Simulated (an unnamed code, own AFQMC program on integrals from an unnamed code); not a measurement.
# ZrF (quartet): quantum Monte Carlo beside coupled cluster at distance Zr1–F2 = 2.286 Å, def2-SVP, part 2 of 2

unnamed code, Gaussian basis, and an in-house AFQMC program on its integrals; all values are calculated; def2-SVP, frozen cores.

## Step 9: CCSDT(Q) on UHF

The input, in.yaml:

```yaml
crystal:
  periodic: [false, false, false]
  atoms:
    - {symbol: Zr, position_ang: [0.000000, 0.000000, 0.000000]}
    - {symbol: F, position_ang: [0.000000, 0.000000, 2.286000]}
basis:
  gaussian: {orbitals: def2-SVP}
magnetization: {spin_polarized: true, initial_magnetization: 3}
correlation: {method: ccsdt_q, electrons: outside_noble_gas}
```

Started as:

```
dft run in.yaml --threads 1 --pin off --events-out ev --progress --plain --max-ram 1382MiB
```

Output (excerpt; [...] marks lines left out):

```text
Functional definition: HF
  name "HF"
  cite "Fock, Z. Phys. 61, 126 (1930) doi:10.1007/BF01340294"
  parent pbe
[...]
776 factors; integrals over basis functions are off by at most 1.3e-7 eV
[...]
mean field -3969.04869468 eV, -145.8598492118 hartree, gradient 5.7e-6 eV, S^2 3.754702; 38 other end points of the search recorded, 0 dependent functions left out
determinant -3969.04869468 eV, -145.8598492118 hartree, with singles and doubles -3975.23806868 eV, -146.0873045109 hartree
determinant -3968.95254883 eV, -145.8563159168 hartree, with singles and doubles -3975.12756269 eV, -146.0832434905 hartree
determinant -3968.85787801 eV, -145.8528368284 hartree, with singles and doubles -3975.09374870 eV, -146.0820008494 hartree
determinant -3968.73407126 eV, -145.8482870142 hartree, with singles and doubles -3975.10374058 eV, -146.0823680441 hartree
[...]
determinant -3968.85787801 eV, -145.8528368284 hartree, with singles and doubles -3975.12606942 eV, -146.0831886139 hartree
determinant -3968.73407126 eV, -145.8482870142 hartree, with singles and doubles -3975.15386140 eV, -146.0842099503 hartree
determinant -3968.64593060 eV, -145.8450479047 hartree, with singles and doubles -3974.78428831 eV, -146.0706283899 hartree
5 core orbitals not correlated: weight in the atoms' cores, before any rotation towards them, 0.946 or more for the frozen orbitals, at most 0.053 for the correlated occupied ones
reference -3969.04869468 eV, -145.8598492118 hartree; 7, 4 occupied and 33, 36 virtual orbitals, 776 factors
second order -6.06629902 eV of doubles, -0.00000000 eV of singles
cycle   1  -5.93313575 eV  change    1.3e-1 eV  update   1.1e-1
[...]
cycle   2  -6.33369751 eV  change   -1.4e-8 eV  update   1.3e-6
perturbative correction -0.02091227 eV, -0.0007685118 hartree
Total energy: -3975.40330447 eV, -146.0933768142 hartree
```

Run time: 71 s. Hardware: 1 thread of Intel Xeon 6975P-C (Granite Rapids), shared host; peak memory 0.52 GiB.

From the report: ⟨S²⟩ of the determinant 3.755 (pure quartet: 3.75); correlation -6.3546 eV; T1 0.032; largest double amplitude 0.04.

## Step 10: Phaseless AFQMC, CISD trial on UHF

It reads the integrals that the CCSD(T) run on this determinant wrote.

Started as:

```
afqmc ham --method phaseless --trial cisd --walkers 60 --populations 1 --least-time 40 --time-step 0.005 --steps-per-block 50 --equilibration-blocks 40 --max-blocks 300 --target-error 0.0004 --factor-cut 1e-05 --start spin_pure --seed 1196 --release-times 0.24,0.6,1.2,2,3,4.2 --release-step 0.04 --release-every 4 --taylor-order 6
```

Output:

```text
orbitals 40  electrons 7 4  factors 305 of 456
reference energy -145.85984535 Eh
CCSD correlation -0.22767331 Eh in 24 cycles, weight of the determinant in the CISD state 0.9177
energy of the start -146.087543 Eh
 block  time / (1/Eh)  mean weight  energy / Eh
     1     0.250  1.0011  -146.085818
     2     0.500  1.0014  -146.091642
     3     0.750  1.0042  -146.091540
     4     1.000  0.9986  -146.090382
     5     1.250  1.0001  -146.086979
     6     1.500  1.0012  -146.094087
     7     1.750  0.9986  -146.087688
     8     2.000  1.0020  -146.091679
     9     2.250  0.9992  -146.099043
    10     2.500  1.0024  -146.090383
    17     4.250  1.0000  -146.086298
    25     6.250  0.9997  -146.087287
    33     8.250  1.0023  -146.096929
    41    10.250  1.0002  -146.087353
    49    12.250  0.9991  -146.104912
    57    14.250  0.9995  -146.086950
    65    16.250  1.0012  -146.093350
    73    18.250  1.0018  -146.093135
    81    20.250  0.9996  -146.092621
    89    22.250  1.0005  -146.097015
    97    24.250  0.9991  -146.095690
   105    26.250  1.0024  -146.091829
   113    28.250  0.9993  -146.087361
   121    30.250  1.0006  -146.083591
   129    32.250  1.0032  -146.095359
   137    34.250  0.9998  -146.098961
   145    36.250  0.9974  -146.086841
   153    38.250  1.0036  -146.085739
   161    40.250  1.0021  -146.090650
   169    42.250  0.9978  -146.104128
   177    44.250  1.0010  -146.088569
   185    46.250  1.0010  -146.107846
   193    48.250  0.9933  -146.083341
   201    50.250  1.0002  -146.095485
   209    52.250  0.9966  -146.095960
   217    54.250  1.0028  -146.105637
   225    56.250  1.0010  -146.099184
   233    58.250  1.0017  -146.096119
   241    60.250  0.9975  -146.098568
   249    62.250  1.0022  -146.098227
   257    64.250  1.0006  -146.090419
   265    66.250  0.9994  -146.105933
   273    68.250  0.9966  -146.125462
   281    70.250  1.0002  -146.097382
   289    72.250  1.0015  -146.106795
   297    74.250  1.0023  -146.105048
   305    76.250  1.0005  -146.087084
   313    78.250  1.0025  -146.093800
   321    80.250  0.9956  -146.100279
   329    82.250  0.9984  -146.110470
   337    84.250  1.0004  -146.095958
blocks merged  error / Eh  count
     1  0.000499  300
     2  0.000557  150
     4  0.000637  75
     8  0.000705  37
    16  0.000646  18
    32  0.000725  9
released: time / (1/Eh)  energy / Eh  error  mean overlap
  0.24  -146.093311  0.000898  0.9955
  0.60  -146.092997  0.001019  0.9830
  1.20  -146.093597  0.001377  0.9791
  2.00  -146.091507  0.004541  0.9436
  3.00  -146.089958  0.005787  0.9204
  4.20  -146.083933  0.009320  0.8506
energy -146.092666 +/- 0.000705 Eh
```

Energy -3975.3840 ± 0.0192 eV. Caveats: constraint bias not in the error; error above the target.

## Step 11: Phaseless AFQMC, single-determinant trial on UHF

It reads the integrals that the CCSD(T) run on this determinant wrote.

Started as:

```
afqmc ham --method phaseless --trial hf --walkers 120 --populations 1 --least-time 40 --time-step 0.005 --steps-per-block 20 --equilibration-blocks 160 --max-blocks 600 --target-error 0.0012000000000000001 --factor-cut 1e-05 --start spin_pure --seed 3814 --taylor-order 6
```

Output:

```text
orbitals 40  electrons 7 4  factors 305 of 456
reference energy -145.85984535 Eh
CCSD correlation -0.22767331 Eh in 24 cycles, weight of the determinant in the CISD state 0.9177
energy of the start -145.859854 Eh
 block  time / (1/Eh)  mean weight  energy / Eh
     1     0.100  1.0022  -145.952670
     2     0.200  1.0019  -145.999476
     3     0.300  1.0031  -146.035742
     4     0.400  1.0020  -146.044906
     5     0.500  0.9992  -146.035229
     6     0.600  1.0014  -146.020709
     7     0.700  1.0001  -146.024302
     8     0.800  1.0022  -146.046554
     9     0.900  1.0012  -146.066867
    10     1.000  1.0016  -146.051902
    20     2.000  0.9987  -146.044374
    39     3.900  1.0006  -146.110873
    58     5.800  1.0014  -146.067201
    77     7.700  1.0007  -146.136249
    96     9.600  0.9983  -146.100461
   115    11.500  1.0002  -146.098867
   134    13.400  0.9985  -146.076632
   153    15.300  1.0019  -146.191903
   172    17.200  0.9990  -146.112862
   191    19.100  1.0006  -146.150926
   210    21.000  1.0039  -146.169337
   229    22.900  0.9972  -146.068252
   248    24.800  0.9993  -146.102354
   267    26.700  1.0011  -146.084372
   286    28.600  0.9972  -146.075221
   305    30.500  1.0014  -146.100450
   324    32.400  1.0008  -146.100971
   343    34.300  0.9990  -146.060670
   362    36.200  1.0014  -146.054274
   381    38.100  1.0022  -146.087012
   400    40.000  0.9988  -146.058716
   419    41.900  1.0003  -146.116092
   438    43.800  0.9988  -146.105404
   457    45.700  0.9962  -146.073204
   476    47.600  0.9981  -146.100762
   495    49.500  0.9946  -146.120280
   514    51.400  1.0043  -146.130216
   533    53.300  0.9977  -146.085873
   552    55.200  1.0024  -146.053089
   571    57.100  1.0010  -146.038535
   590    59.000  1.0008  -146.117559
   609    60.900  0.9938  -146.094728
   628    62.800  1.0010  -146.114821
   647    64.700  1.0006  -146.076759
   666    66.600  1.0007  -146.044536
   685    68.500  0.9965  -146.127553
   704    70.400  0.9994  -146.115584
   723    72.300  0.9995  -146.056699
   742    74.200  1.0000  -146.077518
blocks merged  error / Eh  count
     1  0.001229  600
     2  0.001569  300
     4  0.002010  150
     8  0.002439  75
    16  0.002680  37
    32  0.003071  18
    64  0.003591  9
energy -146.096939 +/- 0.003071 Eh
```

Energy -3975.5002 ± 0.0836 eV. Caveats: constraint bias not in the error; error above the target.

## Step 12: Free-projection AFQMC, CISD trial on UHF

It reads the integrals that the CCSD(T) run on this determinant wrote.

Started as:

```
afqmc ham --method free --trial cisd --walkers 60 --time-step 0.03 --max-blocks 80 --target-error 0.0004 --factor-cut 1e-05 --seed 3009 --times 0,0.21,0.42,0.81,1.2,1.8,2.4,3 --taylor-order 8
```

Output:

```text
orbitals 40  electrons 7 4  factors 305 of 456
reference energy -145.85984535 Eh
CCSD correlation -0.22767331 Eh in 24 cycles, weight of the determinant in the CISD state 0.9177
repeat  energy at the last time / Eh  error
    10  -146.094269  0.001636
    20  -146.094143  0.001068
    30  -146.093903  0.001014
    40  -146.093096  0.000817
    50  -146.093274  0.000748
    60  -146.093634  0.000708
    70  -146.094059  0.000737
    80  -146.093619  0.000712
time / (1/Eh)  energy / Eh  error  mean overlap
  0.00  -146.087534  0.000273  1.0895
  0.21  -146.090234  0.000274  1.0837
  0.42  -146.091322  0.000273  1.0835
  0.81  -146.091419  0.000295  1.0931
  1.20  -146.092196  0.000369  1.0900
  1.80  -146.092612  0.000423  1.0836
  2.40  -146.092132  0.000510  1.0805
  3.00  -146.093619  0.000712  1.0725
energy -146.093619 +/- 0.000712 Eh
```

Energy -3975.4099 ± 0.0194 eV. Caveats: remainder of the start not in the error; error above the target.

## Step 13: AFQMC on the ladder

On the UHF determinant, counted from CCSDT(Q) (a yardstick, not exact):

```csv
level,energy (eV),from CCSDT(Q) (meV),statistical error (meV)
HF,-3969.0486,+6354.7,
MP2,-3975.1149,+288.4,
CCSD,-3975.2439,+159.4,
CCSD(T),-3975.3683,+35.0,
CCSDT(Q),-3975.4033,0.0,
"Phaseless AFQMC, CISD trial, step 0.005, 60 walkers",-3975.3840,+19.3,19.2
"Phaseless AFQMC, single-determinant trial, step 0.005, 120 walkers",-3975.5002,-96.9,83.6
"Free-projection AFQMC, CISD trial, step 0.03, 60 walkers",-3975.4099,-6.6,19.4
```

The functionals' totals stand on their own zeros and serve differences with other points: PBE -3990.351 eV; r2SCAN -3992.152 eV; PBE0 -3989.657 eV; B3LYP -3993.003 eV; wB97M-V -3989.463 eV; B2PLYP -3986.235 eV.

## Step 14: What came out

This closing draws on all 2 parts.

```
                                                      quantity             value
                                  CCSD(T) on UHF from CCSDT(Q)         +35.0 meV
              Phaseless AFQMC, CISD trial on UHF from CCSDT(Q)  +19.3 ± 19.2 meV
Phaseless AFQMC, single-determinant trial on UHF from CCSDT(Q)  -96.9 ± 83.6 meV
        Free-projection AFQMC, CISD trial on UHF from CCSDT(Q)   -6.6 ± 19.4 meV
```

On UHF the phaseless walk with the CISD trial lies +19.3 meV from CCSDT(Q), within three error bars. Free projection has no constraint; at the last time it gives -6.6 ± 19.4 meV, and from a start that isn't spin pure other spins can mix in. Error bars are statistical and leave out the constraint, the time step and what remains of the start. Zr carries a core potential, and spin-orbit coupling is left out.
